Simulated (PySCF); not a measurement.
# C3H9Sb: a look at the electrons, part 2 of 4

Aim: take C3H9Sb and analyse its density (charges, bond critical points, surface potential), see where an electron leaves and enters, compute its lowest excited states, localise its valence orbitals and measure its response to a uniform field.

PySCF 2.14.0; Gaussian basis, gas phase. Earlier steps stand in the parts before.

## Step 4: Removing and adding an electron (PBE0/def2-svpd)

The input, input.py:

```python
import numpy as np
from pyscf import gto, scf, dft
from pyscf.scf import atom_ks, atom_hf
from scipy.linalg import block_diag

def solve(mol, dm0=None, hcore=None):
    mf = (dft.UKS if mol.spin else dft.RKS)(mol, xc='pbe0')
    mf.grids.level = 3
    mf = mf.density_fit(auxbasis='def2-universal-jkfit')
    mf.conv_tol, mf.max_cycle = 1e-8, 80
    if hcore is not None:
        mf.get_hcore = lambda *args: hcore
    mf.kernel(dm0)
    if not mf.converged:
        mf = mf.newton().run(mf.mo_coeff, mf.mo_occ, max_cycle=30)
    assert mf.converged, 'SCF not converged'
    return mf

mol = gto.M(atom='''
C      0.79546    -1.63827     0.74569
Sb    -0.00105     0.00067    -0.43154
C      1.02444     1.50359     0.74946
C     -1.81418     0.13096     0.75136
H      0.69078    -1.41390     1.80173
H      1.84350    -1.78370     0.51384
H      0.25598    -2.55109     0.51970
H      0.88815     1.29425     1.80498
H      0.62418     2.48723     0.51783
H      2.08253     1.49608     0.51778
H     -1.56415     0.11057     1.80663
H     -2.33684     1.05265     0.52460
H     -2.46488    -0.70420     0.52249
''', basis='def2-svpd', ecp={'Sb': 'def2-svpd'}, charge=0, spin=0, verbose=4)
mf = solve(mol)
out = dict(e0=mf.e_tot, dm0=mf.make_rdm1(), c=mf.mo_coeff, occ=mf.mo_occ, eps=mf.mo_energy)
for name, dq, spin in [('cation', 1, 1), ('anion', -1, 1)]:
    ion = mol.copy().set(charge=mol.charge + dq, spin=spin).build()
    mi = solve(ion)
    if spin and dq > 0 and mol.nao < 130:
        c, _, stable, _ = mi.stability(return_status=True)
        if not stable:
            mi = solve(ion, mi.make_rdm1(c, mi.mo_occ))
    print(name, 'vertical energy change / eV', (mi.e_tot - mf.e_tot) * 27.211386)
    out.update({'e_' + name: mi.e_tot, 'dm_' + name: mi.make_rdm1(), 's2_' + name: mi.spin_square()[0], 'eps_' + name: mi.mo_energy, 'occ_' + name: mi.mo_occ})
# spherically averaged free atoms, for the promolecule
atom_ks.AtomSphAverageRKS.init_guess_by_vsap = lambda self, mol=None: self.init_guess_by_minao(mol)  # core potentials
atm = atom_ks.get_atm_nrks(mol, xc='pbe0')
pro = block_diag(*[(atm[a[0]][2] * atm[a[0]][3]) @ atm[a[0]][2].T for a in mol._atom])
np.savez('result.npz', pro=pro, **out)
```

Command:

```
$ OMP_NUM_THREADS=1 python input.py
```

What it wrote:

```text
[ENV] PYSCF_TMPDIR <dir>
[ENV] PYSCF_MAX_MEMORY 1650
[INPUT] verbose = 4
[INPUT] num. atoms = 13
[INPUT] num. electrons = 50
[INPUT] charge = 0
[INPUT] spin (= nelec alpha-beta = 2S) = 0
[INPUT] symmetry False subgroup None
[INPUT] Mole.unit = angstrom
[INPUT] Symbol           X                Y                Z      unit          X                Y                Z       unit  Magmom
[INPUT]  1 C      0.795460000000  -1.638270000000   0.745690000000 AA    1.503201543047  -3.095881618091   1.409149873827 Bohr   0.0
[INPUT]  2 Sb    -0.001050000000   0.000670000000  -0.431540000000 AA   -0.001984212431   0.001266116503  -0.815492411795 Bohr   0.0
[INPUT]  3 C      1.024440000000   1.503590000000   0.749460000000 AA    1.935911031049   2.841373303635   1.416274141317 Bohr   0.0
[INPUT]  4 C     -1.814180000000   0.130960000000   0.751360000000 AA   -3.428303340663   0.247478533273   1.419864620953 Bohr   0.0
[INPUT]  5 H      0.690780000000  -1.413900000000   1.801730000000 AA    1.305385012327  -2.671883767523   3.404776250413 Bohr   0.0
[INPUT]  6 H      1.843500000000  -1.783700000000   0.513840000000 AA    3.483710110636  -3.370704488387   0.971016871847 Bohr   0.0
[INPUT]  7 H      0.255980000000  -2.551090000000   0.519700000000 AA    0.483732093366  -4.820861419117   0.982090666936 Bohr   0.0
[INPUT]  8 H      0.888150000000   1.294250000000   1.804980000000 AA    1.678360257532   2.445778036718   3.410917860317 Bohr   0.0
[INPUT]  9 H      0.624180000000   2.487230000000   0.517830000000 AA    1.179529252431   4.700183508802   0.978556879084 Bohr   0.0
[INPUT] 10 H      2.082530000000   1.496080000000   0.517780000000 AA    3.935411346190   2.827181460439   0.978462392777 Bohr   0.0
[INPUT] 11 H     -1.564150000000   0.110570000000   1.806630000000 AA   -2.955815117738   0.208947017593   3.414035908423 Bohr   0.0
[INPUT] 12 H     -2.336840000000   1.052650000000   0.524600000000 AA   -4.415987596929   1.989220205023   0.991350324947 Bohr   0.0
[INPUT] 13 H     -2.464880000000  -0.704200000000   0.522490000000 AA   -4.657948129918  -1.330745136919   0.987363002824 Bohr   0.0

nuclear repulsion = 208.345903482969
number of shells = 72
number of NR pGTOs = 247
number of NR cGTOs = 164
basis = def2-svpd
ecp = {'Sb': 'def2-svpd'}

******** <class 'pyscf.df.df_jk.DFRKS'> ********
method = DFRKS
initial guess = minao
damping factor = 0
level_shift factor = 0
DIIS = <class 'pyscf.scf.diis.CDIIS'>
diis_start_cycle = 1
diis_space = 8
diis_damp = 0
SCF conv_tol = 1e-08
SCF conv_tol_grad = None
SCF max_cycles = 80
direct_scf = False
XC library pyscf.dft.libxc version 7.0.0
    S. Lehtola, C. Steigemann, M. J.T. Oliveira, and M. A.L. Marques.,  SoftwareX 7, 1–5 (2018)
XC functionals = pbe0
    C. Adamo and V. Barone.,  J. Chem. Phys. 110, 6158 (1999)
    M. Ernzerhof and G. E. Scuseria.,  J. Chem. Phys. 110, 5029 (1999)
radial grids:
    Treutler-Ahlrichs [JCP 102, 346 (1995); DOI:10.1063/1.469408] (M4) radial grids

becke partition: Becke, JCP 88, 2547 (1988); DOI:10.1063/1.454033
pruning grids: <function nwchem_prune at 0x720108c5b600>
grids dens level: 3
symmetrized grids: False
atomic radii adjust function: <function treutler_atomic_radii_adjust at 0x720108c5bba0>
small_rho_cutoff = 0
Set gradient conv threshold to 0.0001
Initial guess from minao.
tot grids = 152584
******** <class 'pyscf.df.df.DF'> ********
auxbasis = def2-universal-jkfit
init E= -333.760919363769
[... the frontier-level lines of each cycle are left out ...]
cycle= 1 E= -357.772054957203  delta_E=  -24  |g|= 2.87  |ddm|= 14.4
cycle= 2 E= -355.989970296318  delta_E= 1.78  |g|= 3.57  |ddm|= 56.8
cycle= 3 E= -359.696808026519  delta_E= -3.71  |g|= 0.335  |ddm|= 55.6
cycle= 4 E= -359.733763621777  delta_E= -0.037  |g|= 0.182  |ddm|= 0.994
cycle= 5 E= -359.74567212844  delta_E= -0.0119  |g|= 0.0376  |ddm|= 0.409
cycle= 6 E= -359.746020673657  delta_E= -0.000349  |g|= 0.0133  |ddm|= 0.0618
cycle= 7 E= -359.746068537581  delta_E= -4.79e-05  |g|= 0.00239  |ddm|= 0.0169
cycle= 8 E= -359.746070378957  delta_E= -1.84e-06  |g|= 0.000347  |ddm|= 0.00503
cycle= 9 E= -359.746070411469  delta_E= -3.25e-08  |g|= 0.000127  |ddm|= 0.000746
cycle= 10 E= -359.746070415297  delta_E= -3.83e-09  |g|= 5.84e-05  |ddm|= 0.000203
Extra cycle  E= -359.746070414267  delta_E= 1.03e-09  |g|= 8.38e-05  |ddm|= 0.000162
converged SCF energy = -359.746070414267

******** <class 'pyscf.df.df_jk.DFUKS'> ********
method = DFUKS
initial guess = minao
damping factor = 0
level_shift factor = 0
DIIS = <class 'pyscf.scf.diis.CDIIS'>
diis_start_cycle = 1
diis_space = 8
diis_damp = 0
SCF conv_tol = 1e-08
SCF conv_tol_grad = None
SCF max_cycles = 80
direct_scf = False
number electrons alpha = 25  beta = 24
XC library pyscf.dft.libxc version 7.0.0
    S. Lehtola, C. Steigemann, M. J.T. Oliveira, and M. A.L. Marques.,  SoftwareX 7, 1–5 (2018)
XC functionals = pbe0
    C. Adamo and V. Barone.,  J. Chem. Phys. 110, 6158 (1999)
    M. Ernzerhof and G. E. Scuseria.,  J. Chem. Phys. 110, 5029 (1999)
radial grids:
    Treutler-Ahlrichs [JCP 102, 346 (1995); DOI:10.1063/1.469408] (M4) radial grids

becke partition: Becke, JCP 88, 2547 (1988); DOI:10.1063/1.454033
pruning grids: <function nwchem_prune at 0x720108c5b600>
grids dens level: 3
symmetrized grids: False
atomic radii adjust function: <function treutler_atomic_radii_adjust at 0x720108c5bba0>
small_rho_cutoff = 0
Set gradient conv threshold to 0.0001
tot grids = 152584
******** <class 'pyscf.df.df.DF'> ********
auxbasis = def2-universal-jkfit
init E= -333.760919363769



cycle= 1 E= -357.338718042453  delta_E= -23.6  |g|= 2.03  |ddm|= 10.2
cycle= 2 E= -356.304144284287  delta_E= 1.03  |g|= 2.38  |ddm|= 12.4
cycle= 3 E= -359.412743347576  delta_E= -3.11  |g|= 0.185  |ddm|= 9.17
cycle= 4 E= -359.415888762163  delta_E= -0.00315  |g|= 0.183  |ddm|= 0.566
cycle= 5 E= -359.435671532629  delta_E= -0.0198  |g|= 0.0255  |ddm|= 0.237
cycle= 6 E= -359.43602372731  delta_E= -0.000352  |g|= 0.00896  |ddm|= 0.0481
...
cycle= 44 E= -359.68961310296  delta_E= 3.6e-08  |g|= 2.08e-05  |ddm|= 0.0386
cycle= 45 E= -359.689613064366  delta_E= 3.86e-08  |g|= 2.05e-05  |ddm|= 0.0428
cycle= 46 E= -359.689612980322  delta_E= 8.4e-08  |g|= 1.77e-05  |ddm|= 0.103
cycle= 47 E= -359.689612725929  delta_E= 2.54e-07  |g|= 2.53e-05  |ddm|= 0.462
cycle= 48 E= -359.689612701441  delta_E= 2.45e-08  |g|= 2.1e-05  |ddm|= 0.0823
cycle= 49 E= -359.689612690124  delta_E= 1.13e-08  |g|= 7.22e-06  |ddm|= 0.0501
cycle= 50 E= -359.689612675376  delta_E= 1.47e-08  |g|= 4.25e-06  |ddm|= 0.0869
cycle= 51 E= -359.689612666193  delta_E= 9.18e-09  |g|= 1.16e-05  |ddm|= 0.0959
Extra cycle  E= -359.689612666356  delta_E= -1.63e-10  |g|= 9.72e-06  |ddm|= 0.000953
converged SCF energy = -359.689612666356  <S^2> = 0.75275319  2S+1 = 2.0027513
anion vertical energy change / eV 1.5362935711014765
Spherically averaged atomic KS for {'C', 'H', 'Sb'}

******** <class 'pyscf.scf.atom_ks.AtomSphAverageRKS'> ********
method = AtomSphAverageRKS
initial guess = vsap
damping factor = 0
level_shift factor = 0
diis_start_cycle = 1
diis_space = 12
SCF conv_tol = 1e-09
SCF conv_tol_grad = None
SCF max_cycles = 50
direct_scf = True
direct_scf_tol = 1e-13
XC library pyscf.dft.libxc version 7.0.0
    S. Lehtola, C. Steigemann, M. J.T. Oliveira, and M. A.L. Marques.,  SoftwareX 7, 1–5 (2018)
XC functionals = pbe0
    C. Adamo and V. Barone.,  J. Chem. Phys. 110, 6158 (1999)
    M. Ernzerhof and G. E. Scuseria.,  J. Chem. Phys. 110, 5029 (1999)
radial grids:
    Treutler-Ahlrichs [JCP 102, 346 (1995); DOI:10.1063/1.469408] (M4) radial grids

becke partition: Becke, JCP 88, 2547 (1988); DOI:10.1063/1.454033
pruning grids: <function nwchem_prune at 0x720108c5b600>
grids dens level: 3
symmetrized grids: False
atomic radii adjust function: <function treutler_atomic_radii_adjust at 0x720108c5bba0>
User specified grid scheme (100, 434)
small_rho_cutoff = 0
Set gradient conv threshold to 3.16228e-05
tot grids = 24752
init E= 170.732992677574
cycle= 1 E= 170.717736189002  delta_E= -0.0153  |g|=    0  |ddm|=  0.4
cycle= 2 E= 170.714399474371  delta_E= -0.00334  |g|=    0  |ddm|= 0.221
cycle= 3 E= 170.713357643091  delta_E= -0.00104  |g|=    0  |ddm|= 0.111
cycle= 4 E= 170.713175005622  delta_E= -0.000183  |g|=    0  |ddm|= 0.0519
cycle= 5 E= 170.713116719988  delta_E= -5.83e-05  |g|=    0  |ddm|= 0.0261
cycle= 6 E= 170.713106766023  delta_E= -9.95e-06  |g|=    0  |ddm|= 0.0122
cycle= 7 E= 170.71310357545  delta_E= -3.19e-06  |g|=    0  |ddm|= 0.00609
cycle= 8 E= 170.71310303301  delta_E= -5.42e-07  |g|=    0  |ddm|= 0.00284
cycle= 9 E= 170.713102858965  delta_E= -1.74e-07  |g|=    0  |ddm|= 0.00142
cycle= 10 E= 170.713102829406  delta_E= -2.96e-08  |g|=    0  |ddm|= 0.000664
cycle= 11 E= 170.71310281992  delta_E= -9.49e-09  |g|=    0  |ddm|= 0.000332
cycle= 12 E= 170.713102818309  delta_E= -1.61e-09  |g|=    0  |ddm|= 0.000155
cycle= 13 E= 170.713102817684  delta_E= -6.25e-10  |g|=    0  |ddm|= 4.58e-05
Extra cycle  E= 170.713102817674  delta_E= -1.03e-11  |g|=    0  |ddm|= 1.24e-05
Atomic HF for atom  C  converged. SCF energy = 170.713102817674

******** <class 'pyscf.scf.atom_ks.AtomSphAverageRKS'> ********
method = AtomSphAverageRKS
initial guess = vsap
damping factor = 0
level_shift factor = 0
diis_start_cycle = 1
diis_space = 12
SCF conv_tol = 1e-09
SCF conv_tol_grad = None
SCF max_cycles = 50
direct_scf = True
direct_scf_tol = 1e-13
XC library pyscf.dft.libxc version 7.0.0
    S. Lehtola, C. Steigemann, M. J.T. Oliveira, and M. A.L. Marques.,  SoftwareX 7, 1–5 (2018)
XC functionals = pbe0
    C. Adamo and V. Barone.,  J. Chem. Phys. 110, 6158 (1999)
    M. Ernzerhof and G. E. Scuseria.,  J. Chem. Phys. 110, 5029 (1999)
radial grids:
    Treutler-Ahlrichs [JCP 102, 346 (1995); DOI:10.1063/1.469408] (M4) radial grids

becke partition: Becke, JCP 88, 2547 (1988); DOI:10.1063/1.454033
pruning grids: <function nwchem_prune at 0x720108c5b600>
grids dens level: 3
symmetrized grids: False
atomic radii adjust function: <function treutler_atomic_radii_adjust at 0x720108c5bba0>
User specified grid scheme (100, 434)
small_rho_cutoff = 0
Set gradient conv threshold to 3.16228e-05
tot grids = 22968
init E= -6.65465213616804
cycle= 1 E= -31.0975596549535  delta_E= -24.4  |g|=    0  |ddm|= 9.87
cycle= 2 E= -31.5176489184967  delta_E= -0.42  |g|=    0  |ddm|= 5.98
cycle= 3 E= -31.7272980459475  delta_E= -0.21  |g|=    0  |ddm|= 2.34
cycle= 4 E= -31.7510711051311  delta_E= -0.0238  |g|=    0  |ddm|= 1.27
cycle= 5 E= -31.76179475068  delta_E= -0.0107  |g|=    0  |ddm|= 0.582
cycle= 6 E= -31.7629036070371  delta_E= -0.00111  |g|=    0  |ddm|= 0.26
cycle= 7 E= -31.7633806639701  delta_E= -0.000477  |g|=    0  |ddm|= 0.127
cycle= 8 E= -31.7634311764516  delta_E= -5.05e-05  |g|=    0  |ddm|= 0.0547
cycle= 9 E= -31.7634526876521  delta_E= -2.15e-05  |g|=    0  |ddm|= 0.0272
cycle= 10 E= -31.7634549782737  delta_E= -2.29e-06  |g|=    0  |ddm|= 0.0116
cycle= 11 E= -31.7634559516292  delta_E= -9.73e-07  |g|=    0  |ddm|= 0.0058
cycle= 12 E= -31.7634560554067  delta_E= -1.04e-07  |g|=    0  |ddm|= 0.00247
cycle= 13 E= -31.7634560994843  delta_E= -4.41e-08  |g|=    0  |ddm|= 0.00124
cycle= 14 E= -31.7634561041849  delta_E= -4.7e-09  |g|=    0  |ddm|= 0.000526
cycle= 15 E= -31.7634561064377  delta_E= -2.25e-09  |g|=    0  |ddm|= 0.000161
cycle= 16 E= -31.7634561064927  delta_E= -5.5e-11  |g|=    0  |ddm|= 2.09e-05
Extra cycle  E= -31.7634561064969  delta_E= -4.21e-12  |g|=    0  |ddm|= 1.64e-05
Atomic HF for atom  Sb  converged. SCF energy = -31.7634561064969

******** <class 'pyscf.scf.atom_ks.AtomSphAverageRKS'> ********
method = AtomSphAverageRKS
initial guess = vsap
damping factor = 0
level_shift factor = 0
diis_start_cycle = 1
diis_space = 12
SCF conv_tol = 1e-09
SCF conv_tol_grad = None
SCF max_cycles = 50
direct_scf = True
direct_scf_tol = 1e-13
XC library pyscf.dft.libxc version 7.0.0
    S. Lehtola, C. Steigemann, M. J.T. Oliveira, and M. A.L. Marques.,  SoftwareX 7, 1–5 (2018)
XC functionals = pbe0
    C. Adamo and V. Barone.,  J. Chem. Phys. 110, 6158 (1999)
    M. Ernzerhof and G. E. Scuseria.,  J. Chem. Phys. 110, 5029 (1999)
radial grids:
    Treutler-Ahlrichs [JCP 102, 346 (1995); DOI:10.1063/1.469408] (M4) radial grids

becke partition: Becke, JCP 88, 2547 (1988); DOI:10.1063/1.454033
pruning grids: <function nwchem_prune at 0x720108c5b600>
grids dens level: 3
symmetrized grids: False
atomic radii adjust function: <function treutler_atomic_radii_adjust at 0x720108c5bba0>
User specified grid scheme (100, 434)
small_rho_cutoff = 0
Set gradient conv threshold to 3.16228e-05
tot grids = 26240
init E= 207.925350429915
cycle= 1 E= 207.911853529177  delta_E= -0.0135  |g|=    0  |ddm|= 0.28
cycle= 2 E= 207.911776433675  delta_E= -7.71e-05  |g|=    0  |ddm|= 0.0211
cycle= 3 E= 207.911776158463  delta_E= -2.75e-07  |g|=    0  |ddm|= 0.00126
cycle= 4 E= 207.911776157425  delta_E= -1.04e-09  |g|=    0  |ddm|= 7.73e-05
cycle= 5 E= 207.911776157422  delta_E= -3.04e-12  |g|=    0  |ddm|= 2.37e-06
Extra cycle  E= 207.911776157421  delta_E= -8.53e-13  |g|=    0  |ddm|= 2.22e-06
Atomic HF for atom  H  converged. SCF energy = 207.911776157421
```

Run time: 2.8 min. Hardware: 1 thread of Intel Xeon Platinum 8488C (Sapphire Rapids), shared host; peak memory 0.79 GiB.

## Step 5: Post-processing

Fukui function at fixed geometry.

f⁻ (Hirshfeld-condensed), largest first: Sb2 (0.43), C1, C3 and C4 (0.07 each) and H5, H8 and H11 (0.05 each); the vertical ionisation energy is 8.44 eV. Orbital relaxation makes it negative in places (0.20 e in all).

| atom | f⁻ | charge |
| --- | --- | --- |
| C1 | +0.07 | −0.20 |
| Sb2 | +0.43 | +0.30 |
| C3 | +0.07 | −0.20 |
| C4 | +0.07 | −0.20 |
| H5 | +0.05 | +0.03 |
| H6 | +0.04 | +0.03 |
| H7 | +0.04 | +0.03 |
| H8 | +0.05 | +0.03 |
| H9 | +0.04 | +0.03 |
| H10 | +0.04 | +0.03 |
| H11 | +0.05 | +0.03 |
| H12 | +0.04 | +0.03 |
| H13 | +0.04 | +0.03 |

[end of part 2 of 4]
